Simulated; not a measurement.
# The tin atom (triplet): density functionals in def2-TZVPD

What do functionals of several rungs give for the tin atom (triplet)?

Method: def2-TZVPD, all electrons in the functionals, frozen cores in the correlation of double hybrids and RPA; program: unnamed code, Gaussian basis.

To be run: SPW92, PBE, BLYP, revPBE, r2SCAN, B97M-V, PBE0, B3LYP, r2SCANh, r2SCAN0, BHLYP, CAM-B3LYP, wB97X-V, wB97M-V, HSE06, B2PLYP, PBE-QIDH, RPA-PBE.

## (1) The atom

A free atom, in its lowest state of this spin that the program finds. No spin-orbit coupling is included. Elements past krypton take def2 core potentials.

1 atom, charge 0, spin multiplicity 3.

No dispersion term is added; B97M-V, wB97X-V, wB97M-V hold VV10 nonlocal correlation. B3LYP takes the VWN-RPA correlation. HSE06 is the plane-wave form.

## (2) SPW92 (unrestricted)

Input file in.yaml:

```yaml
crystal:
  periodic: [false, false, false]
  atoms:
    - {symbol: Sn, position_ang: [0.000000, 0.000000, 0.000000]}
basis:
  gaussian: {orbitals: def2-TZVPD}
magnetization: {spin_polarized: true, initial_magnetization: 2}
hamiltonian: {xc: {name: SPW92}}
```

The run is started by

```
dft run in.yaml --threads 1 --pin off --events-out ev --progress --plain --max-ram 2393MiB
```

The log of the run:

```text
Functional definition: SPW92
  name "SPW92"
  cite "Dirac, Proc. Camb. Phil. Soc. 26, 376 (1930) doi:10.1017/S0305004100016108"
  cite "Slater, Phys. Rev. 81, 385 (1951) doi:10.1103/PhysRev.81.385"
  cite "Perdew & Wang, Phys. Rev. B 45, 13244 (1992) doi:10.1103/PhysRevB.45.13244"
  exchange = slater_x
  correlation = pw_c
384 factors; their error is unknown
mean field evaluation 1: about -5820.4874 eV, gradient 4.9e0 eV
mean field evaluation 2: about -5820.5041 eV, gradient 4.4e0 eV
mean field evaluation 4: about -5820.5713 eV, gradient 1.9e0 eV
mean field evaluation 8: about -5820.5714 eV, gradient 1.9e0 eV
mean field evaluation 16: about -5820.5247 eV, gradient 3.4e0 eV
mean field -5820.58893800 eV, -213.9026981346 hartree, gradient 1.6e-5 eV, S^2 2.000873; 1 other end points of the search recorded, 0 dependent functions left out
reference -5820.58896101 eV, -213.9026989800 hartree; 12, 10 occupied and 44, 46 virtual orbitals, 384 factors
Total energy: -5820.58896101 eV, -213.9026989800 hartree
```

It took 0.39 s on 1 thread of Intel Xeon 6975P-C, shared host.

From the report: ⟨S²⟩ of the determinant 2.001 (pure triplet: 2.00).

## (3) PBE (unrestricted)

Changes to in.yaml since step 2:

```diff
@@ -7,2 +7,3 @@
 magnetization: {spin_polarized: true, initial_magnetization: 2}
-hamiltonian: {xc: {name: SPW92}}
+hamiltonian: {xc: {name: PBE}}
+output: {orbitals: {seedname: orbitals}}
```

The command is unchanged.

The log of the run:

```text
Functional definition: PBE
  name "PBE"
  cite "Perdew, Burke & Ernzerhof, Phys. Rev. Lett. 77, 3865 (1996) doi:10.1103/PhysRevLett.77.3865"
  parent pbe
  parameter kappa = 0.804
  parameter beta = 0.06672455060314922
  exchange = pbe_x(kappa = kappa, mu = beta*pi^2/3)
  correlation = pbe_c(beta = beta)
384 factors; their error is unknown
mean field evaluation 1: about -5829.9497 eV, gradient 3.1e0 eV
mean field evaluation 2: about -5830.0210 eV, gradient 8.9e-1 eV
mean field evaluation 4: about -5830.0290 eV, gradient 3.3e-2 eV
mean field evaluation 8: about -5830.0245 eV, gradient 5.8e-4 eV
mean field evaluation 16: about -5830.0245 eV, gradient 1.2e-3 eV
mean field evaluation 32: about -5830.0245 eV, gradient 1.1e-1 eV
mean field -5830.02454568 eV, -214.2494503212 hartree, gradient 3.4e-5 eV, S^2 2.001800; 3 other end points of the search recorded, 0 dependent functions left out
reference -5830.02457541 eV, -214.2494514136 hartree; 12, 10 occupied and 44, 46 virtual orbitals, 384 factors
Total energy: -5830.02457541 eV, -214.2494514136 hartree
```

Wall time 0.9 s (1 thread of Intel Xeon 6975P-C, shared host).

From the report: ⟨S²⟩ of the determinant 2.002 (pure triplet: 2.00).

## (4) BLYP (unrestricted)

Changes to in.yaml since step 3:

```diff
@@ -7,3 +7,2 @@
 magnetization: {spin_polarized: true, initial_magnetization: 2}
-hamiltonian: {xc: {name: PBE}}
-output: {orbitals: {seedname: orbitals}}
+hamiltonian: {xc: {name: BLYP}}
```

Launched as before.

The log of the run:

```text
Functional definition: BLYP
  name "BLYP"
  cite "Becke, Phys. Rev. A 38, 3098 (1988) doi:10.1103/PhysRevA.38.3098"
  cite "Lee, Yang & Parr, Phys. Rev. B 37, 785 (1988) doi:10.1103/PhysRevB.37.785"
  parameter beta = 0.0042
  parameter a = 0.04918
  parameter b = 0.132
  parameter c = 0.2533
  parameter d = 0.349
  exchange = b88_x(beta = beta)
  correlation = lyp_c(a = a, b = b, c = c, d = d)
384 factors; their error is unknown
mean field evaluation 1: about -5828.7566 eV, gradient 3.3e0 eV
mean field evaluation 2: about -5828.7729 eV, gradient 3.6e0 eV
mean field evaluation 4: about -5828.8334 eV, gradient 1.7e0 eV
mean field evaluation 8: about -5828.8336 eV, gradient 1.7e0 eV
mean field evaluation 16: about -5828.7850 eV, gradient 3.2e0 eV
mean field evaluation 32: about -5828.8459 eV, gradient 4.1e-1 eV
mean field -5828.84640716 eV, -214.2061545291 hartree, gradient 1.7e-5 eV, S^2 2.001188; 3 other end points of the search recorded, 0 dependent functions left out
reference -5828.84660644 eV, -214.2061618524 hartree; 12, 10 occupied and 44, 46 virtual orbitals, 384 factors
Total energy: -5828.84660644 eV, -214.2061618524 hartree
```

Wall time 1.1 s (1 thread of Intel Xeon 6975P-C, shared host).

From the report: ⟨S²⟩ of the determinant 2.001 (pure triplet: 2.00).

## (5) revPBE (unrestricted)

Changes to in.yaml since step 4:

```diff
@@ -7,2 +7,2 @@
 magnetization: {spin_polarized: true, initial_magnetization: 2}
-hamiltonian: {xc: {name: BLYP}}
+hamiltonian: {xc: {name: revPBE}}
```

Same command.

The log of the run:

```text
Functional definition: revPBE
  name "revPBE"
  cite "Zhang & Yang, Phys. Rev. Lett. 80, 890 (1998) doi:10.1103/PhysRevLett.80.890"
  cite "Perdew, Burke & Ernzerhof, Phys. Rev. Lett. 77, 3865 (1996) doi:10.1103/PhysRevLett.77.3865"
  parameter kappa = 1.245
  parameter beta = 0.06672455060314922
  exchange = pbe_x(kappa = kappa, mu = beta*pi^2/3)
  correlation = pbe_c(beta = beta)
384 factors; their error is unknown
mean field evaluation 1: about -5831.4177 eV, gradient 2.9e0 eV
mean field evaluation 2: about -5831.4864 eV, gradient 1.1e0 eV
mean field evaluation 4: about -5831.4962 eV, gradient 3.6e-2 eV
mean field evaluation 8: about -5831.4916 eV, gradient 6.0e-4 eV
mean field evaluation 16: about -5831.4916 eV, gradient 1.2e-3 eV
mean field evaluation 32: about -5831.4915 eV, gradient 1.2e-1 eV
mean field -5831.49162183 eV, -214.3033643751 hartree, gradient 4.6e-5 eV, S^2 2.002211; 3 other end points of the search recorded, 0 dependent functions left out
reference -5831.49165863 eV, -214.3033657278 hartree; 12, 10 occupied and 44, 46 virtual orbitals, 384 factors
Total energy: -5831.49165863 eV, -214.3033657278 hartree
```

Wall time 0.93 s (1 thread of Intel Xeon 6975P-C, shared host).

From the report: ⟨S²⟩ of the determinant 2.002 (pure triplet: 2.00).

## (6) r2SCAN (unrestricted)

Changes to in.yaml since step 5:

```diff
@@ -7,2 +7,2 @@
 magnetization: {spin_polarized: true, initial_magnetization: 2}
-hamiltonian: {xc: {name: revPBE}}
+hamiltonian: {xc: {name: r2SCAN}}
```

Same command.

The log of the run:

```text
Functional definition: r2SCAN
  name "r2SCAN"
  cite "Furness, Kaplan, Ning, Perdew & Sun, J. Phys. Chem. Lett. 11, 8208 (2020) doi:10.1021/acs.jpclett.0c02405"
  cite "Furness, Kaplan, Ning, Perdew & Sun, J. Phys. Chem. Lett. 11, 9248 (2020) doi:10.1021/acs.jpclett.0c03077"
  parent r2scan
  parameter k0 = 0.174
  parameter k1 = 0.065
  parameter a1 = 4.9479
  exchange = r2scan_x(k0 = k0, k1 = k1, a1 = a1)
  correlation = r2scan_c
384 factors; their error is unknown
mean field evaluation 1: about -5832.1572 eV, gradient 3.1e0 eV
mean field evaluation 2: about -5832.2306 eV, gradient 1.6e0 eV
mean field evaluation 4: about -5832.2406 eV, gradient 6.3e-2 eV
mean field evaluation 8: about -5832.2372 eV, gradient 1.1e-3 eV
mean field evaluation 16: about -5832.2372 eV, gradient 1.8e-4 eV
mean field evaluation 32: about -5832.2372 eV, gradient 2.2e-5 eV
mean field -5832.23715497 eV, -214.3307622128 hartree, gradient 2.2e-5 eV, S^2 2.004907; 2 other end points of the search recorded, 0 dependent functions left out
reference -5832.23716884 eV, -214.3307627226 hartree; 12, 10 occupied and 44, 46 virtual orbitals, 384 factors
Total energy: -5832.23716884 eV, -214.3307627226 hartree
```

Wall time 1.7 s (1 thread of Intel Xeon 6975P-C, shared host).

From the report: ⟨S²⟩ of the determinant 2.005 (pure triplet: 2.00).

## (7) B97M-V (unrestricted)

Changes to in.yaml since step 6:

```diff
@@ -7,2 +7,2 @@
 magnetization: {spin_polarized: true, initial_magnetization: 2}
-hamiltonian: {xc: {name: r2SCAN}}
+hamiltonian: {xc: {name: B97M-V}}
```

Launched as before.

The log of the run (excerpt; [...] marks lines left out):

```text
Functional definition: B97M-V
  name "B97M-V"
  cite "Mardirossian & Head-Gordon, J. Chem. Phys. 142, 074111 (2015) doi:10.1063/1.4907719"
  cite "Becke, J. Chem. Phys. 107, 8554 (1997) doi:10.1063/1.475007"
  cite "Vydrov & Van Voorhis, J. Chem. Phys. 133, 244103 (2010) doi:10.1063/1.3521275"
  # Of w^i u^j: cxij and so on, Table III.
[...]
  gx(w, u) = cx00 + cx01*u + cx02*u^2 + (cx10 + cx11*u)*w
  gss(w, u) = css00 + css02*u^2 + css10*w + (css32*w^3 + css42*w^4)*u^2
  gos(w, u) = cos00 + cos01*u + cos03*u^3 + cos10*w + cos32*w^3*u^2
[...]
      + integral(e_c_pw_mod_opposite_spin*gos(b97_w_opposite, b97_u_opposite)) + vv10(b, c)
384 factors; their error is unknown
[...]
mean field -5829.83192033 eV, -214.2423714700 hartree, gradient 7.4e-6 eV, S^2 2.001989; 2 other end points of the search recorded, 0 dependent functions left out
reference -5829.83196237 eV, -214.2423730151 hartree; 12, 10 occupied and 44, 46 virtual orbitals, 384 factors
Total energy: -5829.83196237 eV, -214.2423730151 hartree
```

Wall time 3 s (1 thread of Intel Xeon 6975P-C, shared host).

From the report: ⟨S²⟩ of the determinant 2.002 (pure triplet: 2.00).

## (8) PBE0 (unrestricted)

Changes to in.yaml since step 7:

```diff
@@ -7,2 +7,3 @@
 magnetization: {spin_polarized: true, initial_magnetization: 2}
-hamiltonian: {xc: {name: B97M-V}}
+hamiltonian: {xc: {name: PBE0}}
+output: {orbitals: {seedname: orbitals}}
```

Launched as before.

The log of the run:

```text
Functional definition: PBE0
  name "PBE0"
  cite "Adamo & Barone, J. Chem. Phys. 110, 6158 (1999) doi:10.1063/1.478522"
  cite "Perdew, Burke & Ernzerhof, Phys. Rev. Lett. 77, 3865 (1996) doi:10.1103/PhysRevLett.77.3865"
  parent pbe
  parameter a = 0.25
  parameter kappa = 0.804
  parameter beta = 0.06672455060314922
  exchange = (1 - a)*pbe_x(kappa = kappa, mu = beta*pi^2/3) + a*exact_x
  correlation = pbe_c(beta = beta)
431 factors; their error is unknown
mean field evaluation 1: about -5830.1449 eV, gradient 2.5e0 eV
mean field evaluation 2: about -5830.1897 eV, gradient 7.4e-1 eV
mean field evaluation 4: about -5830.1925 eV, gradient 3.2e-2 eV
mean field evaluation 8: about -5830.2783 eV, gradient 1.8e-3 eV
mean field evaluation 16: about -5830.2783 eV, gradient 2.0e-4 eV
mean field -5830.27827559 eV, -214.2587747233 hartree, gradient 1.1e-5 eV, S^2 2.003195; 1 other end points of the search recorded, 0 dependent functions left out
reference -5830.27829805 eV, -214.2587755487 hartree; 12, 10 occupied and 44, 46 virtual orbitals, 431 factors
Total energy: -5830.27829805 eV, -214.2587755487 hartree
```

It took 0.72 s on 1 thread of Intel Xeon 6975P-C, shared host.

From the report: ⟨S²⟩ of the determinant 2.003 (pure triplet: 2.00).

## (9) B3LYP (unrestricted)

Changes to in.yaml since step 8:

```diff
@@ -7,3 +7,2 @@
 magnetization: {spin_polarized: true, initial_magnetization: 2}
-hamiltonian: {xc: {name: PBE0}}
-output: {orbitals: {seedname: orbitals}}
+hamiltonian: {xc: {name: B3LYP}}
```

Same command.

The log of the run (excerpt; [...] marks lines left out):

```text
Functional definition: B3LYP
  name "B3LYP"
  cite "Stephens, Devlin, Chabalowski & Frisch, J. Phys. Chem. 98, 11623 (1994) doi:10.1021/j100096a001"
  cite "Becke, Phys. Rev. A 38, 3098 (1988) doi:10.1103/PhysRevA.38.3098"
  cite "Lee, Yang & Parr, Phys. Rev. B 37, 785 (1988) doi:10.1103/PhysRevB.37.785"
  cite "Vosko, Wilk & Nusair, Can. J. Phys. 58, 1200 (1980) doi:10.1139/p80-159"
[...]
396 factors; their error is unknown
[...]
mean field -5832.14983338 eV, -214.3275532035 hartree, gradient 5.1e-5 eV, S^2 2.002001; 1 other end points of the search recorded, 0 dependent functions left out
reference -5832.14998291 eV, -214.3275586986 hartree; 12, 10 occupied and 44, 46 virtual orbitals, 396 factors
Total energy: -5832.14998291 eV, -214.3275586986 hartree
```

Wall time 0.84 s (1 thread of Intel Xeon 6975P-C, shared host).

From the report: ⟨S²⟩ of the determinant 2.002 (pure triplet: 2.00).

## (10) r2SCANh (unrestricted)

Changes to in.yaml since step 9:

```diff
@@ -7,2 +7,2 @@
 magnetization: {spin_polarized: true, initial_magnetization: 2}
-hamiltonian: {xc: {name: B3LYP}}
+hamiltonian: {xc: {name: r2SCANh}}
```

Same command.

The log of the run (excerpt; [...] marks lines left out):

```text
Functional definition: r2SCANh
  name "r2SCANh"
  cite "Bursch, Neugebauer, Ehlert & Grimme, J. Chem. Phys. 156, 134105 (2022) doi:10.1063/5.0086040"
  cite "Furness, Kaplan, Ning, Perdew & Sun, J. Phys. Chem. Lett. 11, 8208 (2020) doi:10.1021/acs.jpclett.0c02405"
  cite "Furness, Kaplan, Ning, Perdew & Sun, J. Phys. Chem. Lett. 11, 9248 (2020) doi:10.1021/acs.jpclett.0c03077"
  parent r2scan
[...]
389 factors; their error is unknown
[...]
mean field -5831.95838904 eV, -214.3205177539 hartree, gradient 2.8e-5 eV, S^2 2.005179; 1 other end points of the search recorded, 0 dependent functions left out
reference -5831.95840166 eV, -214.3205182177 hartree; 12, 10 occupied and 44, 46 virtual orbitals, 389 factors
Total energy: -5831.95840166 eV, -214.3205182177 hartree
```

It took 1.5 s on 1 thread of Intel Xeon 6975P-C, shared host.

From the report: ⟨S²⟩ of the determinant 2.005 (pure triplet: 2.00).

(Part 1 of 2 ends here.)
